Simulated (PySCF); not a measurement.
# CBrCl₃: core binding energies at several levels of theory, part 3 of 3

PySCF 2.14.0. Atoms count from 0. Earlier steps stand in the parts before.

## Step 13: X-ray photoelectron lines: SCAN, X2C

The job: settings as JSON, then the geometry in Å.

```
{"job": {"kind": "xps", "basis": "def2-TZVP"}, "charge": 0, "multiplicity": 1}
Cl    -0.407893     1.654160    -0.490098
C      0.038202     0.021914     0.012641
Cl     0.146133    -0.051246     1.774699
Cl     1.595494    -0.416684    -0.696566
Br    -1.320487    -1.232424    -0.597962
```

Level: delta-SCF UKS SCAN, def2-TZVP on the ionised atom, pcseg-1 elsewhere, spin-free X2C.

The log of the run:

```text
ground state, core basis on atom 0 (Cl), 114 functions
  cycle   1  E = -4021.11475170  |g| = 5.50e-01
  cycle   2  E = -4020.75290400  |g| = 1.38e+00
  cycle   3  E = -4021.19078570  |g| = 6.06e-02
  cycle   4  E = -4021.19145059  |g| = 3.27e-02
  cycle   5  E = -4021.19171468  |g| = 5.06e-03
  cycle   6  E = -4021.19172573  |g| = 2.14e-03
  cycle   7  E = -4021.19172504  |g| = 4.12e-04
  E(ground) = -4021.33201726 Eh
hole in Cl 1s of atom 0
  cycle   1  E = -3915.93998229  |g| = 3.72e+00
  cycle   2  E = -3914.99059168  |g| = 2.17e+00
  cycle   3  E = -3915.54441984  |g| = 1.51e+00
  cycle   4  E = -3917.00347849  |g| = 2.73e-01
  cycle   5  E = -3916.99545870  |g| = 3.05e-01
  cycle   6  E = -3917.04297936  |g| = 3.43e-02
  cycle   7  E = -3917.04355093  |g| = 8.21e-03
  cycle   8  E = -3917.04358419  |g| = 2.32e-03
  cycle   9  E = -3917.04359108  |g| = 1.21e-03
  cycle  10  E = -3917.04359313  |g| = 6.21e-04
  cycle  11  E = -3917.04359111  |g| = 3.09e-04
  E(ion) = -3917.19255226 Eh   <S^2> = 0.7531   hole on atom = 1.000   binding energy = 2833.779 eV
hole in Cl 2p of atom 0
  cycle   1  E = -4013.07359593  |g| = 1.62e+00
  cycle   2  E = -4011.72443701  |g| = 1.74e+00
  cycle   3  E = -4012.96054025  |g| = 9.42e-01
  cycle   4  E = -4013.48142741  |g| = 3.06e-01
  cycle   5  E = -4013.52105336  |g| = 1.55e-01
  cycle   6  E = -4013.53262796  |g| = 3.02e-02
  cycle   7  E = -4013.53305791  |g| = 1.19e-02
  cycle   8  E = -4013.53316576  |g| = 3.16e-03
  cycle   9  E = -4013.53317055  |g| = 7.35e-04
  cycle  10  E = -4013.53317147  |g| = 2.26e-04
  E(ion) = -4013.68038302 Eh   <S^2> = 0.7524   hole on atom = 1.001   binding energy = 208.212 eV
  2p3/2 = 207.602 eV   2p1/2 = 209.224 eV
ground state, core basis on atom 1 (C), 112 functions
  cycle   1  E = -4021.19531587  |g| = 4.55e-02
  cycle   2  E = -4021.19363524  |g| = 9.47e-02
  cycle   3  E = -4021.19583089  |g| = 1.25e-02
  cycle   4  E = -4021.19587122  |g| = 2.66e-03
  cycle   5  E = -4021.19587225  |g| = 8.52e-04
  cycle   6  E = -4021.19586979  |g| = 1.12e-04
  E(ground) = -4021.34743269 Eh
hole in C 1s of atom 1
  cycle   1  E = -4009.70968359  |g| = 1.49e+00
  cycle   2  E = -4006.27447170  |g| = 2.89e+00
  cycle   3  E = -4010.06738628  |g| = 6.22e-01
  cycle   4  E = -4010.21039062  |g| = 3.47e-01
  cycle   5  E = -4010.28422862  |g| = 1.53e-01
  cycle   6  E = -4010.29618078  |g| = 2.67e-02
  cycle   7  E = -4010.29668639  |g| = 1.13e-02
  cycle   8  E = -4010.29678967  |g| = 4.71e-03
  cycle   9  E = -4010.29683048  |g| = 2.16e-03
  cycle  10  E = -4010.29684163  |g| = 5.14e-04
  cycle  11  E = -4010.29683817  |g| = 2.96e-04
  E(ion) = -4010.43832886 Eh   <S^2> = 0.8007   hole on atom = 1.000   binding energy = 296.852 eV
```

Run time: 13 s. Hardware: 1 thread of Arm Neoverse N1, shared host; peak memory 0.36 GiB.

The holes in one table. −ε is the ground-state orbital energy:

```csv
hole,stands for,environment,ΔSCF (eV; 2p as the shell's mean),−ε (eV),⟨S²⟩,measured (eV)
Cl1s on Cl0,"Cl0, Cl2, Cl3",chlorine bonded to C,2833.78,2765.5,0.753,–
Cl2p on Cl0,"Cl0, Cl2, Cl3",chlorine bonded to C,208.14,194.8,0.752,–
C1s on C1,C1,fully substituted sp3 carbon bonded to Br and 3 Cl,296.85,280.2,0.801,295.91
```

Measured: gas; Wang, Chong, Molecules 2025, 30, 2887 (The role of exchange energy in modeling core-electron binding energies of strongly polar bonds).

Each hole run stands for the others of its class of like atoms.

With the spin-orbit splitting: Cl0 2p3/2 207.60, 2p1/2 209.22 eV. The table gives each 2p level as the mean over the whole 2p shell (two parts 2p3/2, one part 2p1/2), which differs a little from the single hole in the log.

## Step 14: Core-electron binding energies: SCAN, X2C

Settings changed since step 13:

```diff
@@ -1,2 +1,2 @@
-{"job": {"kind": "xps", "basis": "def2-TZVP"}, "charge": 0, "multiplicity": 1}
+{"job": {"kind": "xps", "basis": "unc-def2-TZVP"}, "charge": 0, "multiplicity": 1}
 Cl    -0.407893     1.654160    -0.490098
```

Level: delta-SCF UKS SCAN, unc-def2-TZVP on the ionised atom, pcseg-1 elsewhere, spin-free X2C.

The log of the run:

```text
ground state, core basis on atom 0 (Cl), 140 functions
  cycle   1  E = -4021.28367611  |g| = 5.57e-01
  cycle   2  E = -4020.92328370  |g| = 1.39e+00
  cycle   3  E = -4021.35944817  |g| = 6.55e-02
  cycle   4  E = -4021.36015769  |g| = 3.54e-02
  cycle   5  E = -4021.36043706  |g| = 5.23e-03
  cycle   6  E = -4021.36044317  |g| = 2.24e-03
  cycle   7  E = -4021.36044320  |g| = 4.68e-04
  E(ground) = -4021.50097826 Eh
hole in Cl 1s of atom 0
  cycle   1  E = -3916.12122055  |g| = 5.47e+00
  cycle   2  E = -3915.18402793  |g| = 2.64e+00
  cycle   3  E = -3914.10739478  |g| = 2.13e+00
  cycle   4  E = -3917.32284122  |g| = 3.09e-01
  cycle   5  E = -3917.27285696  |g| = 4.49e-01
  cycle   6  E = -3917.36733999  |g| = 8.71e-02
  cycle   7  E = -3917.37050645  |g| = 2.74e-02
  cycle   8  E = -3917.37094607  |g| = 1.05e-02
  cycle   9  E = -3917.37102503  |g| = 2.36e-03
  cycle  10  E = -3917.37102690  |g| = 9.89e-04
  cycle  11  E = -3917.37102845  |g| = 4.04e-04
  E(ion) = -3917.51763355 Eh   <S^2> = 0.7536   hole on atom = 1.000   binding energy = 2829.531 eV
hole in Cl 2p of atom 0
  cycle   1  E = -4013.25359085  |g| = 1.71e+00
  cycle   2  E = -4011.86487285  |g| = 1.87e+00
  cycle   3  E = -4013.16127751  |g| = 9.39e-01
  cycle   4  E = -4013.67041303  |g| = 3.28e-01
  cycle   5  E = -4013.71011246  |g| = 1.74e-01
  cycle   6  E = -4013.72424895  |g| = 3.19e-02
  cycle   7  E = -4013.72466452  |g| = 1.31e-02
  cycle   8  E = -4013.72478300  |g| = 4.20e-03
  cycle   9  E = -4013.72479315  |g| = 1.01e-03
  cycle  10  E = -4013.72479383  |g| = 3.09e-04
  E(ion) = -4013.87137737 Eh   <S^2> = 0.7528   hole on atom = 1.001   binding energy = 207.612 eV
  2p3/2 = 207.002 eV   2p1/2 = 208.652 eV
ground state, core basis on atom 1 (C), 127 functions
  cycle   1  E = -4021.19811412  |g| = 1.17e-01
  cycle   2  E = -4021.19644637  |g| = 9.39e-02
  cycle   3  E = -4021.19648211  |g| = 9.45e-02
  cycle   4  E = -4021.19860993  |g| = 9.23e-03
  cycle   5  E = -4021.19863585  |g| = 1.45e-03
  cycle   6  E = -4021.19863598  |g| = 2.70e-04
  E(ground) = -4021.35002073 Eh
hole in C 1s of atom 1
  cycle   1  E = -4009.71097705  |g| = 1.53e+00
  cycle   2  E = -4005.94309112  |g| = 3.14e+00
  cycle   3  E = -4010.12073766  |g| = 5.48e-01
  cycle   4  E = -4010.13194239  |g| = 4.97e-01
  cycle   5  E = -4010.30522932  |g| = 1.44e-01
  cycle   6  E = -4010.31466056  |g| = 3.76e-02
  cycle   7  E = -4010.31561486  |g| = 1.07e-02
  cycle   8  E = -4010.31571304  |g| = 5.32e-03
  cycle   9  E = -4010.31576204  |g| = 2.64e-03
  cycle  10  E = -4010.31577006  |g| = 1.04e-03
  cycle  11  E = -4010.31577085  |g| = 4.99e-04
  E(ion) = -4010.45702436 Eh   <S^2> = 0.8061   hole on atom = 1.000   binding energy = 296.414 eV
```

Run time: 15 s. Hardware: 1 thread of Arm Neoverse N1, shared host; peak memory 0.38 GiB.

Binding energies by hole, beside the orbital energy of the ground state; the difference holds orbital relaxation and, for a density functional, its self-interaction error:

```csv
hole,stands for,environment,ΔSCF (eV; 2p as the shell's mean),−ε (eV),⟨S²⟩,measured (eV)
Cl1s on Cl0,"Cl0, Cl2, Cl3",chlorine bonded to C,2829.53,2764.7,0.754,–
Cl2p on Cl0,"Cl0, Cl2, Cl3",chlorine bonded to C,207.55,194.5,0.753,–
C1s on C1,C1,fully substituted sp3 carbon bonded to Br and 3 Cl,296.41,280.2,0.806,295.91
```

Measured: gas; Wang, Chong, Molecules 2025, 30, 2887 (The role of exchange energy in modeling core-electron binding energies of strongly polar bonds).

Each hole run stands for the others of its class of like atoms.

With the spin-orbit splitting: Cl0 2p3/2 207.00, 2p1/2 208.65 eV. The table gives each 2p level as the mean over the whole 2p shell (two parts 2p3/2, one part 2p1/2), which differs a little from the single hole in the log.

## Step 15: Core-electron binding energies: SCAN, non-relativistic

Settings changed since step 14:

```diff
@@ -1,2 +1,2 @@
-{"job": {"kind": "xps", "basis": "unc-def2-TZVP"}, "charge": 0, "multiplicity": 1}
+{"job": {"kind": "xps", "x2c": false}, "charge": 0, "multiplicity": 1}
 Cl    -0.407893     1.654160    -0.490098
```

With the program's defaults for keys left out, this is: delta-SCF UKS SCAN, pcX-2 on the ionised atom, pcseg-1 elsewhere, non-relativistic.

The log of the run:

```text
ground state, core basis on atom 0 (Cl), 137 functions
  cycle   1  E = -3992.54607833  |g| = 6.94e-01
  cycle   2  E = -3992.22037789  |g| = 1.31e+00
  cycle   3  E = -3992.60721616  |g| = 1.85e-01
  cycle   4  E = -3992.61498466  |g| = 5.46e-02
  cycle   5  E = -3992.61586173  |g| = 1.06e-02
  cycle   6  E = -3992.61589142  |g| = 3.47e-03
  cycle   7  E = -3992.61589905  |g| = 6.48e-04
  cycle   8  E = -3992.61590015  |g| = 1.71e-04
  E(ground) = -3992.75396855 Eh
hole in Cl 1s of atom 0
  cycle   1  E = -3887.75526541  |g| = 5.42e+00
  cycle   2  E = -3886.94062675  |g| = 2.53e+00
  cycle   3  E = -3886.80030786  |g| = 1.86e+00
  cycle   4  E = -3888.97125495  |g| = 2.08e-01
  cycle   5  E = -3888.96971573  |g| = 2.00e-01
  cycle   6  E = -3888.98919034  |g| = 7.13e-02
  cycle   7  E = -3888.99164714  |g| = 1.65e-02
  cycle   8  E = -3888.99175787  |g| = 6.45e-03
  cycle   9  E = -3888.99177989  |g| = 2.14e-03
  cycle  10  E = -3888.99178471  |g| = 7.99e-04
  cycle  11  E = -3888.99178526  |g| = 3.33e-04
  E(ion) = -3889.13697797 Eh   <S^2> = 0.7536   hole on atom = 1.000   binding energy = 2819.562 eV
hole in Cl 2p of atom 0
  cycle   1  E = -3984.51021828  |g| = 1.69e+00
  cycle   2  E = -3983.22336489  |g| = 1.79e+00
  cycle   3  E = -3984.39267039  |g| = 9.64e-01
  cycle   4  E = -3984.93151340  |g| = 2.91e-01
  cycle   5  E = -3984.96555702  |g| = 1.56e-01
  cycle   6  E = -3984.97692412  |g| = 2.96e-02
  cycle   7  E = -3984.97730993  |g| = 1.29e-02
  cycle   8  E = -3984.97742503  |g| = 3.50e-03
  cycle   9  E = -3984.97743291  |g| = 7.90e-04
  cycle  10  E = -3984.97743457  |g| = 2.33e-04
  E(ion) = -3985.12300970 Eh   <S^2> = 0.7526   hole on atom = 1.001   binding energy = 207.649 eV
  2p3/2 = 207.031 eV   2p1/2 = 208.658 eV
ground state, core basis on atom 1 (C), 126 functions
  cycle   1  E = -3992.60472188  |g| = 5.64e-02
  cycle   2  E = -3992.60348079  |g| = 8.23e-02
  cycle   3  E = -3992.60502542  |g| = 2.62e-02
  cycle   4  E = -3992.60516505  |g| = 9.40e-03
  cycle   5  E = -3992.60518939  |g| = 1.11e-03
  cycle   6  E = -3992.60519260  |g| = 1.49e-04
  E(ground) = -3992.75525881 Eh
hole in C 1s of atom 1
  cycle   1  E = -3981.12037854  |g| = 1.53e+00
  cycle   2  E = -3977.41496974  |g| = 3.13e+00
  cycle   3  E = -3981.53458618  |g| = 5.39e-01
  cycle   4  E = -3981.54901799  |g| = 4.86e-01
  cycle   5  E = -3981.71484998  |g| = 1.37e-01
  cycle   6  E = -3981.72322567  |g| = 3.59e-02
  cycle   7  E = -3981.72409836  |g| = 1.03e-02
  cycle   8  E = -3981.72419267  |g| = 5.17e-03
  cycle   9  E = -3981.72423619  |g| = 2.41e-03
  cycle  10  E = -3981.72424519  |g| = 8.66e-04
  cycle  11  E = -3981.72424870  |g| = 4.67e-04
  E(ion) = -3981.86442934 Eh   <S^2> = 0.8046   hole on atom = 1.000   binding energy = 296.355 eV
```

It took 14 s on 1 thread of Arm Neoverse N1, shared host; peak memory 0.4 GiB.

Binding energies by hole, beside the orbital energy of the ground state; the difference holds orbital relaxation and, for a density functional, its self-interaction error:

```csv
hole,stands for,environment,ΔSCF (eV; 2p as the shell's mean),−ε (eV),⟨S²⟩,measured (eV)
Cl1s on Cl0,"Cl0, Cl2, Cl3",chlorine bonded to C,2819.56,2754.8,0.754,–
Cl2p on Cl0,"Cl0, Cl2, Cl3",chlorine bonded to C,207.57,194.5,0.753,–
C1s on C1,C1,fully substituted sp3 carbon bonded to Br and 3 Cl,296.35,280.2,0.805,295.91
```

Measured: gas; Wang, Chong, Molecules 2025, 30, 2887 (The role of exchange energy in modeling core-electron binding energies of strongly polar bonds).

Each hole run stands for the others of its class of like atoms.

With the spin-orbit splitting: Cl0 2p3/2 207.03, 2p1/2 208.66 eV. The table gives each 2p level as the mean over the whole 2p shell (two parts 2p3/2, one part 2p1/2), which differs a little from the single hole in the log.

## Step 16: What came out

The summary covers parts 1 to 3.

```
                                           quantity                 value
                                        point group                   C3v
               rotational constants (main isotopes)  1.73, 1.16, 1.16 GHz
                  Cl1s binding energies, SCAN/pcX-2        Cl0 2829.60 eV
                  Cl2p binding energies, SCAN/pcX-2         Cl0 207.59 eV
                   C1s binding energies, SCAN/pcX-2          C1 296.44 eV
                Cl1s binding energies, r2SCAN/pcX-2        Cl0 2829.09 eV
                Cl2p binding energies, r2SCAN/pcX-2         Cl0 207.42 eV
                 C1s binding energies, r2SCAN/pcX-2          C1 296.35 eV
                 Cl1s binding energies, B3LYP/pcX-2        Cl0 2827.17 eV
                 Cl2p binding energies, B3LYP/pcX-2         Cl0 207.09 eV
                  C1s binding energies, B3LYP/pcX-2          C1 296.20 eV
                  Cl1s binding energies, PBE0/pcX-2        Cl0 2826.60 eV
                  Cl2p binding energies, PBE0/pcX-2         Cl0 206.95 eV
                   C1s binding energies, PBE0/pcX-2          C1 295.92 eV
                   Cl1s binding energies, PBE/pcX-2        Cl0 2825.00 eV
                   Cl2p binding energies, PBE/pcX-2         Cl0 206.38 eV
                    C1s binding energies, PBE/pcX-2          C1 295.26 eV
                  Cl1s binding energies, TPSS/pcX-2        Cl0 2827.73 eV
                  Cl2p binding energies, TPSS/pcX-2         Cl0 206.38 eV
                   C1s binding energies, TPSS/pcX-2          C1 295.96 eV
                    Cl1s binding energies, HF/pcX-2        Cl0 2830.78 eV
                    Cl2p binding energies, HF/pcX-2         Cl0 207.16 eV
             Cl1s binding energies, CAM-B3LYP/pcX-2        Cl0 2827.82 eV
             Cl2p binding energies, CAM-B3LYP/pcX-2         Cl0 207.09 eV
              C1s binding energies, CAM-B3LYP/pcX-2          C1 296.21 eV
                  Cl1s binding energies, SCAN/pcX-1        Cl0 2829.62 eV
                  Cl2p binding energies, SCAN/pcX-1         Cl0 207.69 eV
                   C1s binding energies, SCAN/pcX-1          C1 296.38 eV
               Cl1s binding energies, SCAN/cc-pCVTZ        Cl0 2828.15 eV
               Cl2p binding energies, SCAN/cc-pCVTZ         Cl0 207.61 eV
                C1s binding energies, SCAN/cc-pCVTZ          C1 296.48 eV
              Cl1s binding energies, SCAN/def2-TZVP        Cl0 2833.78 eV
              Cl2p binding energies, SCAN/def2-TZVP         Cl0 208.14 eV
               C1s binding energies, SCAN/def2-TZVP          C1 296.85 eV
          Cl1s binding energies, SCAN/unc-def2-TZVP        Cl0 2829.53 eV
          Cl2p binding energies, SCAN/unc-def2-TZVP         Cl0 207.55 eV
           C1s binding energies, SCAN/unc-def2-TZVP          C1 296.41 eV
Cl1s binding energies, SCAN/pcX-2, non-relativistic        Cl0 2819.56 eV
Cl2p binding energies, SCAN/pcX-2, non-relativistic         Cl0 207.57 eV
 C1s binding energies, SCAN/pcX-2, non-relativistic          C1 296.35 eV
```

What this shows: Single values in the summary come from the first run of each kind that ended normally (SCAN/pcX-2), which need not be the best level. The optimisation took 5 steps and gained 0.013 eV; among the close pairs (by a distance rule), Cl0–C1 changed most, from 1.737 to 1.765 Å. At SCAN/pcX-2 the measured binding energy compared here is missed by +0.53 eV. At PBE0/pcX-2 the measured binding energy compared here is missed by +0.01 eV. At TPSS/pcX-2 the measured binding energy compared here is missed by +0.05 eV. At CAM-B3LYP/pcX-2 the measured binding energy compared here is missed by +0.30 eV. At SCAN/cc-pCVTZ the measured binding energy compared here is missed by +0.57 eV. At SCAN/def2-TZVP the measured binding energy compared here is missed by +0.94 eV. At SCAN/unc-def2-TZVP the measured binding energy compared here is missed by +0.50 eV. At SCAN/pcX-2, non-relativistic the measured binding energy compared here is missed by +0.44 eV.
